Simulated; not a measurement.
# The first electron to leave Mn²⁺

Aim: remove one electron from each of the outer sub-shells of Mn²⁺ ([Ar] 3d5) in turn, let the ion relax, and find the cheapest removal. The parent's configuration is the lowest that an earlier search found at this level.

The numbers are computed with a radial shooting solver on a logarithmic mesh, Libxc functionals (scalar-relativistic Kohn-Sham, LDA (Slater exchange, Perdew-Wang correlation), spin-polarised, spherical densities, finite nucleus; open shells are filled with parallel spins first), except any that are marked as measured or tabulated.

3 further runs of the same task are left out: 3 set aside as unsound or not needed.

## Step 1: The system

- element: manganese (Z = 25)
- charge: +2
- electrons: 23
- configuration: [Ar] 3d5
- nuclear rms radius: 3.7057 fm

Outer shells as boxes (Hund's rule):

Mn²⁺
```
[Ar] core
3d [↑ ][↑ ][↑ ][↑ ][↑ ]
```

## Step 2: The parent, Mn²⁺

The parent was computed earlier with the same settings: E = -1155.445609 hartree. Its outer levels (eV):

| level | occupation | energy (eV) |
| --- | --- | --- |
| 2p up | 3 | -647.26 |
| 2p down | 3 | -645.49 |
| 3s up | 1 | -104.89 |
| 3s down | 1 | -99.778 |
| 3p up | 3 | -73.953 |
| 3p down | 3 | -68.959 |
| 3d up | 5 | -26.069 |
| 3d down | 0 | -21.508 |

## Step 3: Remove 3d: [Ar] 3d4

Settings of this run:

```text
Z 25
configuration [Ar] 3d4
relativity scalar-relativistic
functional lda,pw
spin polarised
nucleus finite rms 3.7057 fm
c 137.035999084
```

## Step 4: Remove 3p: [Ne] 3s2 3p5 3d5

Input: that of step 3 with these lines changed.

```diff
@@ -1,3 +1,3 @@
 Z 25
-configuration [Ar] 3d4
+configuration [Ne] 3s2 3p5 3d5
 relativity scalar-relativistic
```

## Step 5: Remove 3s: [Ne] 3s1 3p6 3d5

Settings of this run:

```text
Z 25
configuration [Ne] 3s1 3p6 3d5
relativity scalar-relativistic
functional lda,pw
spin polarised
nucleus finite rms 3.7057 fm
c 137.035999084
```

## Step 6: Remove 2p: [He] 2s2 2p5 3s2 3p6 3d5

Settings of this run:

```text
Z 25
configuration [He] 2s2 2p5 3s2 3p6 3d5
relativity scalar-relativistic
functional lda,pw
spin polarised
nucleus finite rms 3.7057 fm
c 137.035999084
```

## Step 7: Ion rearranged (move 3d to 4s after a removal): [Ar] 3d3 4s1

Settings of this run:

```text
Z 25
configuration [Ar] 3d3 4s1
relativity scalar-relativistic
functional lda,pw
spin polarised
nucleus finite rms 3.7057 fm
c 137.035999084
```

## Step 8: Ion rearranged (move 3d to 4p after a removal): [Ar] 3d3 4p1

Input: that of step 7 with these lines changed.

```diff
@@ -1,3 +1,3 @@
 Z 25
-configuration [Ar] 3d3 4s1
+configuration [Ar] 3d3 4p1
 relativity scalar-relativistic
```

**Question.** What will these runs give? Wanted: for each run, case; final configuration; Δ-SCF; −ε of the level emptied.

**Answer**, as computed:

| case | final configuration | Δ-SCF (eV) | −ε of the level emptied (eV) |
| --- | --- | --- | --- |
| remove 3d | [Ar] 3d4 | 34.329 | 26.069 |
| ion rearranged (move 3d to 4s after a removal) | [Ar] 3d3 4s1 | 48.412 | - |
| ion rearranged (move 3d to 4p after a removal) | [Ar] 3d3 4p1 | 55.702 | - |
| remove 3p | [Ne] 3s2 3p5 3d5 | 77.537 | 68.959 |
| remove 3s | [Ne] 3s1 3p6 3d5 | 108.57 | 99.778 |
| remove 2p | [He] 2s2 2p5 3s2 3p6 3d5 | 672.37 | 645.49 |

What this shows: Removal from 3d costs least (34.329 eV), ahead of 3p (77.537 eV). 3d is also the highest occupied level of the parent. NIST lists 33.67 eV (measured), between the same two configurations. Open shells are spherical and high-spin; term and fine-structure splittings are not resolved.

**Sources of the measured values.**

NIST reports: ionisation energy of Mn²⁺ 33.668 ± 0.012 eV.

Time and hardware: 7 timed runs behind this needed 0.15 to 0.17 s of wall time each (median 0.16 s), on one thread (processor not recorded).
